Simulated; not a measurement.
# CF4 on HfO2 (001), part 3 of 4

Aim: for HfO2, adsorb CF4 from several starts and take the binding apart.

DFT PBE+D3(BJ), scalar-relativistic, plane waves, PAW. The steps go on from the part before.

**4. The lowest end once more, with its density**

The input, input.yaml:

```yaml
crystal:
  lattice:
    - [5.126095951, 0.0, 0.0]
    - [0.0, 5.202181033, 0.0]
    - [0.0, 0.0, 29.6239087242]
  atoms:
    - { symbol: O, position: [0.6347922138, 0.2419181664, 0.2700521418] }
    - { symbol: O, position: [0.5361300051, 0.7580818336, 0.2774123347] }
    - { symbol: O, position: [0.1832406019, 0.3358219376, 0.3016648489] }
    - { symbol: Hf, position: [0.8445046143, 0.5424419727, 0.3105108619] }
    - { symbol: Hf, position: [0.411878714, 0.0424419727, 0.3252746993] }
    - { symbol: O, position: [0.0731427263, 0.8358219376, 0.3341207123] }
    - { symbol: O, position: [0.7202533232, 0.2580818336, 0.3583732263] }
    - { symbol: O, position: [0.6215911145, 0.7419181664, 0.3657334193] }
    - { symbol: O, position: [0.2687017114, 0.1641780624, 0.3899859334] }
    - { symbol: Hf, position: [0.9299657237, 0.9575580273, 0.3988319464] }
    - { symbol: Hf, position: [0.4973398234, 0.4575580273, 0.4135957838] }
    - { symbol: O, position: [0.1586038358, 0.6641780624, 0.4224417968] }
    - { symbol: O, position: [0.805673773, 0.2460523566, 0.449308407] }
    - { symbol: O, position: [0.7066761738, 0.7615517886, 0.4576511771] }
    - { symbol: O, position: [0.3487013662, 0.3315789838, 0.4799051003] }
    - { symbol: Hf, position: [0.0176102321, 0.5413237742, 0.4860228621] }
    - { symbol: Hf, position: [0.590232465, 0.0519867435, 0.5020067451] }
    - { symbol: O, position: [0.2456852799, 0.8346332177, 0.5139151091] }
    - { symbol: O, position: [0.8782202857, 0.2749805314, 0.5377032175] }
    - { symbol: O, position: [0.7867511123, 0.7642493072, 0.5479561643] }
    - { symbol: O, position: [0.4215776674, 0.181226982, 0.5687522315] }
    - { symbol: Hf, position: [0.1143823001, 0.9535641556, 0.5755025128] }
    - { symbol: Hf, position: [0.6195706042, 0.4849603072, 0.5860243363] }
    - { symbol: O, position: [0.314178429, 0.6873519438, 0.607388466] }
    - { symbol: F, position: [0.2213870434, 0.4380811075, 0.7098856769] }
    - { symbol: C, position: [0.1984423, 0.6737351831, 0.727416701] }
    - { symbol: F, position: [0.0209635982, 0.8077644724, 0.7041394732] }
    - { symbol: F, position: [0.1222216186, 0.6554361251, 0.7704580772] }
    - { symbol: F, position: [0.428475755, 0.7939560206, 0.725408409] }
basis:
  ecutwfc: 420
kpoints:
  mp_grid: { grid: [3, 3, 1] }
hamiltonian:
  xc: pbe
  dispersion: d3bj
scf:
  occupations: { method: gaussian, width: 0.05 }
output:
  forces: true
  eigenvalues: true
  write_density: true
  volumetric_format: npy
efield:
  axis: 3
  dipole_correction: true
  ramp_width: 0.04
```

Run with:

```console
$ dft run input.yaml --threads 4 --pin off --max-ram 10240MiB --backend cpu --events-out ev --progress --plain --runs-dir out
```

The program printed:

```text
[... 52 lines left out ...]
SCF 1 converged in 20 iterations: F = -138368.303106 eV  dr2 = 4.01e-8
SCF converged after 20 iterations
Free energy (F): -138368.303106 eV
Harris-Foulkes:  -138368.303105 eV  (|F-HF|=8.25e-7)
Internal energy: -138368.286241 eV  (E = F + TS)
E sigma→0 (E₀):  -138368.294674 eV
Entropy (-TS):   -0.016864 eV (-0.582 meV/atom)
Fermi energy:    2.750903 eV
Dipole field:    D = 0.135107 V/Å  (p = 0.589835 e·Å, saw-weighted, corrected)
Work function:   Φ+ = 4.1251 eV   Φ− = 8.1275 eV
Levels:          The Fermi level and band energies are counted from a zero that moves with the ramp; work functions are not
--- Per-component energies (eV) ---
  E_band       = -4460.996714
  E_kinetic    = 7066.276807
  E_local      = -671721.921218  (includes V_loc(G=0)·N_el)
  E_nonlocal   = -8857.701743
  E_hartree    = 331256.377214
  E_xc         = -3935.281087
  E_vxc        = -4087.595858  (∫ρ·V_xc dr)
  E_paw        = -58844.916838  (= ΣΔE_a)
  E_vpaw       = 10560.210466  (= ΣTr[D̂ρ^β])
  E_aug_tail   = 0.047453  (compensation charges beyond the density's cutoff)
  E_efield     = 0.039845  (sawtooth field / dipole correction)
  E_vefield    = 66.882115  (∫n·V_field dr)
  E_ewald      = 266673.117139
  E_disp       = -4.323814  (pairwise vdW)
  E_smearing   = -0.016864  (= −TS)
  E_closure    = 0.000000  (closes the sum)
  Σ components = -138368.303106   (vs F -138368.303106, Δ=0.00e0)
--- Forces (eV/Å), atoms counted from 1 ---
  atom   1  O     -0.09636476     0.33411738     1.79615840
  atom   2  O      1.55009171     0.25648871     1.29528314
  atom   3  O     -0.81265457     0.21609399     0.45220971
  atom   4  Hf    -1.17156875    -1.71878206    -2.05536350
  atom   5  Hf     0.48992640     0.62322026    -4.39802541
  atom   6  O     -0.43917615     0.20858840     1.03089572
  atom   7  O      0.29242600     0.30708481     1.77277230
  atom   8  O      0.21585644    -0.46598482     2.01628900
  atom   9  O     -0.10798208     0.44630254     1.62386894
  atom  10  Hf     0.07747574     0.39001878    -2.51899755
  atom  11  Hf     0.08045409    -0.29522602    -2.04886390
  atom  12  O     -0.07714093    -0.30513985     1.03812876
  atom  13  O      0.00142642     0.00174927    -0.00004012
  atom  14  O     -0.00116577     0.00311665     0.00185899
  atom  15  O     -0.00005032    -0.00197325     0.00273973
  atom  16  Hf    -0.00074347    -0.00311249     0.00390561
  atom  17  Hf    -0.00309357    -0.00707961     0.00588234
  atom  18  O      0.00387382     0.00423774    -0.00236603
  atom  19  O     -0.00091477     0.00053475    -0.00375875
  atom  20  O     -0.00210685     0.00331051    -0.00354593
  atom  21  O     -0.00233772    -0.00577195    -0.00241105
  atom  22  Hf     0.00735580    -0.00239473     0.00193925
  atom  23  Hf    -0.00072975     0.00093638    -0.00098724
  atom  24  O     -0.00302699     0.01135428     0.00046632
  atom  25  F     -0.00199824     0.00139704     0.00193994
  atom  26  C     -0.00581164    -0.00560934    -0.00755624
  atom  27  F      0.00138034    -0.00091179     0.00040567
  atom  28  F      0.00400289     0.00266104     0.00379835
  atom  29  F      0.00261147     0.00075168    -0.00670431
  max |Σ_I F_I| component: 7.79e-5 eV/Å
--- Band table (eV; the first three rows and the last of 5) ---
  k-point 0: bands = ["-60.9649", "-60.8352", "-60.7765", "-60.6615", "-60.0831", "-59.8440", "-58.4460", "-58.0073", "-29.9800", "-29.9046", "-29.7973", "-29.7300", "-29.6531", "-29.6415", "-29.5713", "-29.5487", "-29.5152", "-29.4469", "-29.4309", "-29.3033", "-28.9188", "-28.8759", "-28.8224", "-28.6138", "-28.5865", "-28.5548", "-27.8160", "-27.3487", "-27.1705", "-27.0764", "-26.8654", "-26.7519", "-26.7264", "-24.9205", "-24.9086", "-24.8984", "-18.1954", "-17.4452", "-17.0585", "-16.9323", "-16.8307", "-16.6859", "-16.3800", "-16.2708", "-16.0526", "-15.8871", "-15.3214", "-15.2340", "-14.5481", "-13.4089", "-12.7461", "-12.5976", "-11.5055", "-10.8721", "-10.8671", "-10.8304", "-10.8257", "-10.8123", "-10.7872", "-10.7739", "-10.7136", "-10.7105", "-10.7020", "-10.6955", "-10.6916", "-10.6837", "-10.6809", "-10.6440", "-10.6392", "-10.6301", "-10.6257", "-10.6138", "-10.6066", "-10.6015", "-10.5696", "-10.5611", "-10.5372", "-10.5305", "-10.5212", "-10.4979", "-10.4827", "-9.9709", "-9.9660", "-9.9610", "-9.9523", "-9.9483", "-9.9321", "-9.9277", "-9.7233", "-9.7175", "-9.7149", "-9.7076", "-9.7007", "-9.6927", "-9.6918", "-9.0793", "-9.0345", "-8.9916", "-8.3930", "-8.3844", "-8.3599", "-8.3378", "-8.3237", "-8.2563", "-8.2485", "-7.8914", "-7.8885", "-7.8839", "-7.8687", "-7.8609", "-7.8401", "-7.8320", "-5.5359", "-5.3784", "-5.3507", "-5.3003", "-4.9102", "-4.8453", "-4.7465", "-4.7114", "-4.6163", "-4.5363", "-4.3347", "-4.2844", "-4.1750", "-3.8927", "-3.6589", "-3.6004", "-3.5882", "-3.5573", "-3.4227", "-3.2939", "-3.1759", "-3.1051", "-2.9423", "-2.8387", "-2.7618", "-2.7270", "-2.5787", "-2.5081", "-2.0992", "-2.0622", "-1.9574", "-1.9253", "-1.7532", "-1.6830", "-1.5435", "-1.4303", "-1.2502", "-1.1490", "-1.1405", "-1.0713", "-1.0236", "-0.7918", "-0.6831", "-0.4638", "-0.2795", "-0.1476", "0.2133", "0.4266", "0.5770", "1.1112", "1.4453", "1.5943", "1.9509", "2.2215", "2.2795", "2.7047", "3.1874", "3.7642", "4.3466", "4.4429", "4.5725", "4.9336", "4.9907", "5.1727", "5.2607", "5.4462", "5.5795", "5.7242", "5.9401", "6.0222", "6.2256", "6.3209", "6.4201", "6.6436", "6.6847", "6.9137", "7.0647", "7.1909", "7.3166", "7.4680", "7.7037", "7.8003", "7.8115", "7.9353", "8.0811", "8.2448", "8.3261", "8.5212", "8.5753", "8.6521"]
  k-point 1: bands = ["-60.9648", "-60.8349", "-60.7768", "-60.6616", "-60.0830", "-59.8441", "-58.4460", "-58.0073", "-29.9419", "-29.8829", "-29.7664", "-29.7005", "-29.6910", "-29.6548", "-29.6011", "-29.5584", "-29.5204", "-29.4830", "-29.4309", "-29.3094", "-28.9018", "-28.8501", "-28.8142", "-28.6401", "-28.5945", "-28.5783", "-27.8129", "-27.3433", "-27.1530", "-27.0561", "-26.8812", "-26.7599", "-26.7524", "-24.9287", "-24.9083", "-24.8966", "-17.8601", "-17.2856", "-17.1298", "-17.0008", "-16.8706", "-16.7931", "-16.4714", "-16.2016", "-16.1197", "-15.8161", "-15.4967", "-15.2421", "-14.5381", "-13.3136", "-12.8670", "-12.6634", "-11.4829", "-10.8726", "-10.8657", "-10.8296", "-10.8258", "-10.8123", "-10.7850", "-10.7768", "-10.7117", "-10.7103", "-10.7028", "-10.6986", "-10.6904", "-10.6830", "-10.6799", "-10.6442", "-10.6387", "-10.6316", "-10.6282", "-10.6153", "-10.6069", "-10.5993", "-10.5697", "-10.5562", "-10.5364", "-10.5302", "-10.5204", "-10.5009", "-10.4879", "-9.9690", "-9.9660", "-9.9626", "-9.9533", "-9.9483", "-9.9320", "-9.9268", "-9.7231", "-9.7179", "-9.7148", "-9.7097", "-9.7033", "-9.6915", "-9.6902", "-9.0707", "-9.0261", "-8.9934", "-8.3920", "-8.3846", "-8.3600", "-8.3376", "-8.3231", "-8.2581", "-8.2504", "-7.8897", "-7.8878", "-7.8850", "-7.8721", "-7.8596", "-7.8400", "-7.8314", "-5.3678", "-5.3069", "-5.2435", "-5.0659", "-4.8711", "-4.8283", "-4.7939", "-4.7055", "-4.6857", "-4.4297", "-4.3063", "-4.1517", "-4.0133", "-3.8486", "-3.7589", "-3.6099", "-3.5997", "-3.5782", "-3.5409", "-3.3077", "-3.1818", "-3.0725", "-2.8543", "-2.8193", "-2.6974", "-2.6480", "-2.4917", "-2.4130", "-2.3388", "-2.1599", "-2.0914", "-1.9397", "-1.7607", "-1.6917", "-1.5979", "-1.5394", "-1.4097", "-1.3475", "-1.2891", "-1.1868", "-1.0784", "-0.9369", "-0.7401", "-0.5096", "-0.3311", "0.0287", "0.2498", "0.3873", "0.6887", "1.0630", "1.2589", "1.5898", "1.9666", "2.1209", "2.5203", "2.6030", "2.9445", "3.5393", "4.1673", "4.4955", "4.7873", "4.9416", "4.9960", "5.3138", "5.5100", "5.6021", "5.7571", "5.8168", "5.8981", "6.1304", "6.2513", "6.4373", "6.5739", "6.6189", "6.8298", "7.0213", "7.1979", "7.2546", "7.4083", "7.6103", "7.6449", "7.8065", "7.8809", "8.0122", "8.1492", "8.2608", "8.3285", "8.4384", "8.5708", "8.6031"]
  k-point 2: bands = ["-60.9647", "-60.8352", "-60.7766", "-60.6616", "-60.0831", "-59.8440", "-58.4460", "-58.0073", "-29.9459", "-29.8931", "-29.7697", "-29.7068", "-29.6774", "-29.6365", "-29.6073", "-29.5703", "-29.5204", "-29.4725", "-29.4375", "-29.3092", "-28.9009", "-28.8499", "-28.8121", "-28.6408", "-28.5970", "-28.5761", "-27.8112", "-27.3434", "-27.1533", "-27.0593", "-26.8793", "-26.7586", "-26.7511", "-24.9276", "-24.9119", "-24.8980", "-17.8744", "-17.2770", "-17.0891", "-16.9816", "-16.8676", "-16.7788", "-16.5039", "-16.2215", "-16.1193", "-15.8173", "-15.4290", "-15.2660", "-14.5631", "-13.2783", "-12.9372", "-12.6029", "-11.4600", "-10.8723", "-10.8655", "-10.8302", "-10.8280", "-10.8134", "-10.7865", "-10.7739", "-10.7123", "-10.7111", "-10.7026", "-10.6959", "-10.6923", "-10.6849", "-10.6789", "-10.6442", "-10.6389", "-10.6315", "-10.6270", "-10.6168", "-10.6079", "-10.5974", "-10.5703", "-10.5557", "-10.5364", "-10.5306", "-10.5195", "-10.4992", "-10.4878", "-9.9693", "-9.9662", "-9.9609", "-9.9564", "-9.9477", "-9.9322", "-9.9259", "-9.7239", "-9.7178", "-9.7148", "-9.7096", "-9.7028", "-9.6921", "-9.6890", "-9.0654", "-9.0399", "-8.9889", "-8.3924", "-8.3851", "-8.3595", "-8.3383", "-8.3219", "-8.2584", "-8.2501", "-7.8897", "-7.8880", "-7.8845", "-7.8731", "-7.8603", "-7.8396", "-7.8309", "-5.3936", "-5.3415", "-5.3183", "-5.2308", "-4.8672", "-4.8325", "-4.8249", "-4.7257", "-4.7231", "-4.5504", "-4.3885", "-4.2558", "-4.0722", "-3.8197", "-3.7463", "-3.6432", "-3.6152", "-3.5773", "-3.5608", "-3.3198", "-3.1668", "-3.0882", "-2.9953", "-2.8247", "-2.7020", "-2.5477", "-2.4575", "-2.3553", "-2.2541", "-2.0767", "-1.9549", "-1.8941", "-1.7900", "-1.7247", "-1.5831", "-1.4771", "-1.3890", "-1.2921", "-1.1518", "-1.0928", "-0.9867", "-0.8582", "-0.7179", "-0.3610", "-0.1338", "-0.0389", "0.1482", "0.3550", "0.4957", "1.1038", "1.2890", "1.6965", "2.0086", "2.2728", "2.5495", "2.6338", "3.1240", "3.7813", "3.9898", "4.2071", "4.3346", "4.8309", "4.9106", "5.1297", "5.2715", "5.5493", "5.6986", "5.7709", "5.9443", "6.2228", "6.3464", "6.5445", "6.6149", "6.7122", "6.8642", "6.9731", "7.2167", "7.3039", "7.4275", "7.5160", "7.5858", "7.9192", "7.9901", "8.0635", "8.1973", "8.2705", "8.3313", "8.4563", "8.4927", "8.6696"]
  k-point 4: bands = ["-60.9647", "-60.8350", "-60.7768", "-60.6616", "-60.0830", "-59.8441", "-58.4460", "-58.0073", "-29.9916", "-29.9137", "-29.7604", "-29.7409", "-29.6536", "-29.6307", "-29.5779", "-29.5635", "-29.5173", "-29.4545", "-29.4341", "-29.3071", "-28.9119", "-28.8705", "-28.8138", "-28.6341", "-28.5887", "-28.5560", "-27.8081", "-27.3485", "-27.1738", "-27.0615", "-26.8620", "-26.7553", "-26.7422", "-24.9302", "-24.9174", "-24.8962", "-17.8383", "-17.3784", "-17.1048", "-16.9937", "-16.8543", "-16.7258", "-16.5216", "-16.1832", "-16.1132", "-15.8248", "-15.4311", "-15.3013", "-14.5639", "-13.1634", "-12.9860", "-12.6610", "-11.4375", "-10.8726", "-10.8672", "-10.8310", "-10.8265", "-10.8127", "-10.7851", "-10.7740", "-10.7115", "-10.7099", "-10.7024", "-10.6975", "-10.6915", "-10.6833", "-10.6798", "-10.6440", "-10.6397", "-10.6320", "-10.6246", "-10.6226", "-10.6072", "-10.6006", "-10.5689", "-10.5609", "-10.5364", "-10.5301", "-10.5237", "-10.5020", "-10.4904", "-9.9685", "-9.9662", "-9.9618", "-9.9552", "-9.9495", "-9.9321", "-9.9266", "-9.7235", "-9.7180", "-9.7154", "-9.7096", "-9.7048", "-9.6949", "-9.6914", "-9.0709", "-9.0209", "-8.9889", "-8.3917", "-8.3850", "-8.3602", "-8.3378", "-8.3226", "-8.2578", "-8.2516", "-7.8903", "-7.8889", "-7.8850", "-7.8747", "-7.8626", "-7.8399", "-7.8302", "-5.3351", "-5.3180", "-5.1022", "-4.8864", "-4.8635", "-4.8423", "-4.8070", "-4.7407", "-4.5518", "-4.5242", "-4.2713", "-4.0666", "-3.9919", "-3.8711", "-3.6648", "-3.5998", "-3.5863", "-3.5747", "-3.3245", "-3.2443", "-3.1122", "-3.0740", "-3.0275", "-2.8565", "-2.7543", "-2.6389", "-2.5490", "-2.4541", "-2.3012", "-2.1752", "-2.1230", "-1.9811", "-1.8530", "-1.7346", "-1.6873", "-1.5599", "-1.4248", "-1.3437", "-1.3122", "-1.2112", "-1.0508", "-0.8610", "-0.7775", "-0.5522", "-0.3763", "-0.2378", "0.0011", "0.3764", "0.7870", "1.0727", "1.3174", "1.6330", "1.8856", "2.0814", "2.5138", "2.6843", "2.7348", "3.4609", "3.8475", "4.3482", "4.5976", "4.7370", "5.0905", "5.2198", "5.3668", "5.5038", "5.6826", "5.8240", "5.9460", "6.1830", "6.2949", "6.4107", "6.5168", "6.7482", "7.0284", "7.0915", "7.1632", "7.2794", "7.4314", "7.6094", "7.6915", "7.8996", "8.0442", "8.2241", "8.3276", "8.4132", "8.4727", "8.6882", "8.7477", "8.8584"]
```

It took 76 s on 4 threads of Intel Xeon at 2.50GHz (Skylake/Cascade Lake), shared host; peak memory 3 GiB.

Read from this run: work function 4.13 eV (top face), 8.13 eV (bottom face); dipole along +c 0.590 e·Å per cell.

Density in a lattice plane of the grid's cell (edges 5.13 and 29.62 Å, at 0.664 of the third edge), which holds O and C and F. It is the smooth density of the valence electrons, not physical close to the nuclei.

Ten even steps from '0' (0.00 e/Å³) to '9' (5.76 e/Å³):
```
000000
000000
000000
000000
040000
100000
000000
019000
000013
510000
010031
020000
000020
000117
000000
000000
000000
000000
000000
000000
```
Columns run along the first of these edges and rows up along the second, over one cell in 6 and 20 even steps from the bottom left corner. Atoms in the plane (fractional): O at (0.16, 0.42), O at (0.31, 0.61), C at (0.20, 0.73), F at (0.12, 0.77).

(Part 3 of 4 ends here.)
